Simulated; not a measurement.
# Ag: response to strain, part 2 of 2

Ag is deformed so: zz strain of +3 %. What stress and forces result, by LAPW, PAW and all-electron datasets made for the crystal?

DFT LDA; a database cell (COD). «Crystal datasets» are all-electron PAW datasets made for this crystal. The steps go on from the part before.

### 5 All-electron PAW on datasets made for the crystal

Input file input.yaml:

```yaml
crystal:
  lattice:
    - [2.8861989086, 0.0, 0.0]
    - [-1.4430994543, 2.4995215753, 0.0]
    - [0.0, 0.0, 10.3]
  atoms:
    - { symbol: Ag, position: [0.3333333333, 0.6666666667, 0.25] }
    - { symbol: Ag, position: [0.6666666667, 0.3333333333, 0.75] }
    - { symbol: Ag, position: [0.0, 0.0, 0.0] }
    - { symbol: Ag, position: [0.0, 0.0, 0.5] }
kpoints:
  mp_grid: { grid: [14, 14, 4] }
scf:
  occupations: { method: fermi_dirac, width: 0.08 }
hamiltonian:
  xc: lda
  pseudopotentials: { kind: all_electron, datasets: crystal }
output:
  forces: true
  stress: true
  eigenvalues: true
  efg: { contact_densities: true }
```

Run with:

```sh
> dft run input.yaml --threads 1 --pin off --max-ram 6144MiB --backend cpu --events-out ev --progress --plain --runs-dir out
```

Log:

```text
hamiltonian.pseudopotentials.datasets: crystal makes datasets for this crystal and solves the spheres of its atoms anew in each pass: cutoff 260.0 eV, the density's 1040.0 eV; for an error of 0.50 meV an atom under PBE, 2.0 meV for the cell; an energy difference from a run of another recipe may be off by several times the error for the cell, under r2SCAN by more, where some 0.1 meV an atom stays at smaller errors; Ag in spheres of 1.376 Å, 11 of its electrons in bands, 8 on its site; only band paths and densities of states list, in semicore columns, the levels of the semicore shells that are solved separately: 4s of Ag, 4p of Ag
Ag: output.efg is read without spin–orbit coupling, which moves field gradients at and beside such atoms by some per cent and up to a factor of two; PAW files take it under magnetization.noncollinear and magnetization.spin_orbit
Engine: dft
Pseudopotentials: kind: all_electron
Pseudopotential: Ag, paw, valence charge 19, recommended cutoff 260 eV (normal), Koelling and Harmon's equation, gaussian nucleus
Functional definition: SPW92
  exchange = slater_x
  correlation = pw_c
Crystal: 4 atoms, lattice volume = 74.305 Å³
Basis set: ecut = 260 eV, 711 PW (Γ)
Bands: 27, of which v1, the nominal top of the filled ones, is band 22 counted from 1 (21 counted from 0)
Symmetry: 24 space group operations
Space group: P63/mmc (ITA 194), of the structure as read, at distance tolerance 4.2e-5 Å
k-points: 72 of 784
Non-local potential: Ag, projectors of the file, l = 0: 1, l = 1: 1, l = 2: 2
PAW form: soft (Blöchl's): semilocal exchange-correlation on the pseudo side does not see the compensation charge
PAW one-centre angular grid: Ag, 590 points (default); XC on its mesh's 1875 points in the sphere
Initial density: superposition of atomic densities (neutral atoms: chi_scale 0, normalization atom)
Initial wavefunctions: pseudopotential atomic-orbital guess
Functional: x = slater, c = lda
iter 1 solved again at ethr=1.28e-2 eV; its pass at ethr=1.00e-1 eV (dr2=5.63e0 eV) is discarded
SCF iter   1: F=—  HF=-578097.163122 eV  |F-HF|=—  |Δ(HF+E_count)|=         —  Δρ=8.53e-2  dr2=5.62e0  ethr=1.28e-2  ⟨swp⟩=2.4  Hψ=9621  notcnv=0
preconditioner: auto → none  [metal: Δε(μ)=0.114 eV  Ē_g=8.001 eV  σ=0.080 eV  W_gap=0.33  n_scr=8 (ndim 8)  ℏωp=28.6 eV  f_vac=0.000  D(μ)=1.54/eV (n_scr^D=6)  sad-step TF]
SCF iter   2: F=—  HF=-578096.006680 eV  |F-HF|=—  |Δ(HF+E_count)|=    1.16e0  Δρ=3.28e-2  dr2=9.27e-1  ethr=1.28e-2  ⟨swp⟩=2.0  Hψ=3890  notcnv=0
iter 3 solved again at ethr=1.34e-5 eV; its pass at ethr=2.11e-3 eV (dr2=5.90e-3 eV) is discarded
SCF iter   3: F=—  HF=-578095.553239 eV  |F-HF|=—  |Δ(HF+E_count)|=   4.53e-1  Δρ=3.11e-3  dr2=5.56e-3  ethr=1.34e-5  ⟨swp⟩=3.0  Hψ=9394  notcnv=0
SCF iter   4: F=—  HF=-578095.600304 eV  |F-HF|=—  |Δ(HF+E_count)|=   4.71e-2  Δρ=6.57e-3  dr2=2.89e-2  ethr=1.26e-5  ⟨swp⟩=3.8  Hψ=5685  notcnv=0
SCF iter   5: F=—  HF=-578095.602248 eV  |F-HF|=—  |Δ(HF+E_count)|=   1.94e-3  Δρ=2.20e-3  dr2=7.37e-3  ethr=1.26e-5  ⟨swp⟩=3.3  Hψ=5490  notcnv=0
SCF iter   6: F=—  HF=-578095.605407 eV  |F-HF|=—  |Δ(HF+E_count)|=   3.16e-3  Δρ=8.95e-4  dr2=1.08e-3  ethr=1.26e-5  ⟨swp⟩=3.0  Hψ=4976  notcnv=0
SCF iter   7: F=—  HF=-578095.605202 eV  |F-HF|=—  |Δ(HF+E_count)|=   2.05e-4  Δρ=1.12e-4  dr2=7.66e-6  ethr=2.45e-6  ⟨swp⟩=3.0  Hψ=3864  notcnv=0
SCF iter   8: F=—  HF=-578095.605202 eV  |F-HF|=—  |Δ(HF+E_count)|=   2.78e-8  Δρ=2.84e-5  dr2=2.55e-7  ethr=1.74e-8  ⟨swp⟩=3.0  Hψ=4996  notcnv=0
SCF iter   9: F=-578095.605202 eV  HF=-578095.605202 eV  |F-HF|=6.64e-8  |Δ(HF+E_count)|=   4.83e-8  Δρ=6.49e-6  dr2=7.58e-8  ethr=5.79e-10  ⟨swp⟩=3.0  Hψ=4107  notcnv=0
SCF 1 converged in 9 iterations: F = -578095.605217 eV  dr2 = 7.58e-8
  Residual-converged pass: ⟨swp⟩=3.1  Hψ=4690  notcnv=0  max |occ|·‖R‖ = 6.2e-6 eV (tolerance 6.7e-6 eV)  dr2=7.93e-8  dr2_onsite=2.36e-8  max |Δocc| = 2.5e-10
SCF converged after 9 iterations
Free energy (F): -578095.605217 eV
Harris-Foulkes:  -578095.605217 eV  (|F-HF|=6.64e-8)
Internal energy: -578095.579580 eV  (E = F + TS)
E sigma→0 (E₀):  -578095.592399 eV
Entropy (-TS):   -0.025637 eV (-6.409 meV/atom)
Past the cutoff: the bands carry plane waves up to 1.75 times it, of which those up to 1.5 times it add -0.000617 eV an atom, each by itself; the spheres take 0.000595 eV an atom off the energy for waves past 1.75 times it
By the cutoff:   a pressure is off by up to 0.011 GPa (1.2 times the spheres' own share and the shells' term, over an atom's volume, and 0.004 GPa: a bound that held against runs at twice the plane waves)
Past the cutoffs: a stress includes 0.0013 GPa for waves and charges beyond them, in addition to the slope of what the spheres take
In the spheres:  the bands' charges fall short by 7.9e-7 e at most (sound up to 1e-3), those of shells solved beside the bands by 2.9e-7 e (sound up to 5e-4)
Fermi energy:    16.402701 eV
--- Per-component energies (eV) ---
  The terms above E_closure are by the made datasets' own strengths, without shells solved beside the bands.
--- Forces (eV/Å), atoms counted from 1 ---
  atom   1  Ag     0.00000000    -0.00000000     0.00000000
  atom   2  Ag    -0.00000000     0.00000000     0.00000000
  atom   3  Ag     0.00000000    -0.00000000     0.00000000
  atom   4  Ag    -0.00000000     0.00000000     0.00000000
  max |Σ_I F_I| component: 2.31e-18 eV/Å
--- Stress (GPa, compression-positive) ---
      -10.961405      -0.000000       0.000000
        0.000000     -10.961405       0.000000
        0.000000       0.000000     -15.750104
  P = ⅓ Tr σ = -12.5576 GPa (-125.576 kbar)
  It holds what live shells' own plane waves past their cutoff add
--- PAW observables at the nuclei: V_zz in 10²¹ V/m², potentials from the cell's mean, atoms counted from 1 ---
  atom   1  Ag V_zz =    +0.859269   η = 0.0000   by run symmetry: allowed
            electrostatic potential = -7476.964233 V   contact ρ = 944527.597758 e/Å³
  atom   2  Ag V_zz =    +0.859269   η = 0.0000   by run symmetry: allowed
            electrostatic potential = -7476.964233 V   contact ρ = 944527.597758 e/Å³
  atom   3  Ag V_zz =    +0.803068   η = 0.0000   by run symmetry: allowed
            electrostatic potential = -7476.961330 V   contact ρ = 944527.663587 e/Å³
  atom   4  Ag V_zz =    +0.803068   η = 0.0000   by run symmetry: allowed
            electrostatic potential = -7476.961330 V   contact ρ = 944527.663587 e/Å³
--- Band table (eV; the first three rows and the last of 72) ---
  k-point 0: bands = ["9.1471", "10.2288", "10.2303", "10.3958", "11.6250", "11.9620", "11.9620", "11.9953", "11.9953", "12.0421", "12.0441", "12.0668", "12.0668", "12.1059", "12.1059", "12.8564", "12.8564", "13.1096", "13.1096", "13.1875", "13.1875", "13.4639", "13.4639", "15.6570", "18.4090"]
  k-point 1: bands = ["9.2426", "9.8928", "10.3871", "10.4036", "11.6202", "11.7124", "11.9711", "11.9711", "11.9987", "11.9987", "12.0624", "12.0624", "12.0942", "12.0942", "12.7560", "12.8808", "12.8808", "13.0347", "13.0347", "13.2675", "13.2675", "13.4379", "13.4379", "14.9471", "19.3017"]
  k-point 2: bands = ["9.5130", "9.5130", "10.4152", "10.4152", "11.6249", "11.6249", "11.9909", "11.9909", "11.9909", "11.9909", "12.0705", "12.0705", "12.0705", "12.0705", "12.9457", "12.9457", "12.9457", "12.9457", "13.3665", "13.3665", "13.3665", "13.3665", "13.7847", "13.7847", "21.0177"]
  k-point 71: bands = ["11.1895", "11.1895", "11.4177", "11.4177", "11.5319", "11.5319", "11.7231", "11.7231", "12.0385", "12.0385", "12.0844", "12.0844", "12.4886", "12.4886", "12.7937", "12.7937", "13.3098", "13.3098", "13.4382", "13.4382", "19.5161", "19.5161", "19.7944", "19.7944", "21.4440"]
```

It took 18 s on 1 thread of Arm Neoverse V2, shared host; peak memory 0.64 GiB.

Result: pressure -12.56 GPa; no gap; Vzz Ag1 0.86 (η = 0.00), Ag3 0.80 (η = 0.00) (10²¹ V/m²).

### 6 Side by side

Stress (GPa, compression positive):

| method | xx | yy | zz | yz | xz | xy |
| --- | --- | --- | --- | --- | --- | --- |
| LAPW | -10.96 | -10.96 | -15.75 | 0.00 | 0.00 | 0.00 |
| PAW | -10.96 | -10.96 | -15.75 | 0.00 | 0.00 | 0.00 |
| crystal datasets | -10.96 | -10.96 | -15.75 | 0.00 | 0.00 | 0.00 |

| method | pressure (GPa) | Vzz Ag1 (10²¹ V/m²) | Vzz Ag3 (10²¹ V/m²) | SCF cycles, all passes |
| --- | --- | --- | --- | --- |
| LAPW | -12.56 | – | – | 9 |
| PAW | -12.55 | 0.83 | 0.78 | 7 |
| crystal datasets | -12.56 | 0.86 | 0.80 | 9 |

### 7 Summary of results

The summary covers parts 1 to 2.

| quantity | value |
| --- | --- |
| pressure | LAPW -12.56, PAW -12.55, crystal datasets -12.56 GPa |
| largest shear or deviatoric stress (LAPW) | 3.19 GPa |

In words: The largest part of the stress beyond the pressure is 3.19 GPa in size, in the zz component; the atoms are carried along and not relaxed. No run of the undeformed cell stands beside it, so the pressure holds what the given cell had before the change. PAW: stress within 0.01 GPa of LAPW. Crystal datasets: stress within 0.01 GPa of LAPW.
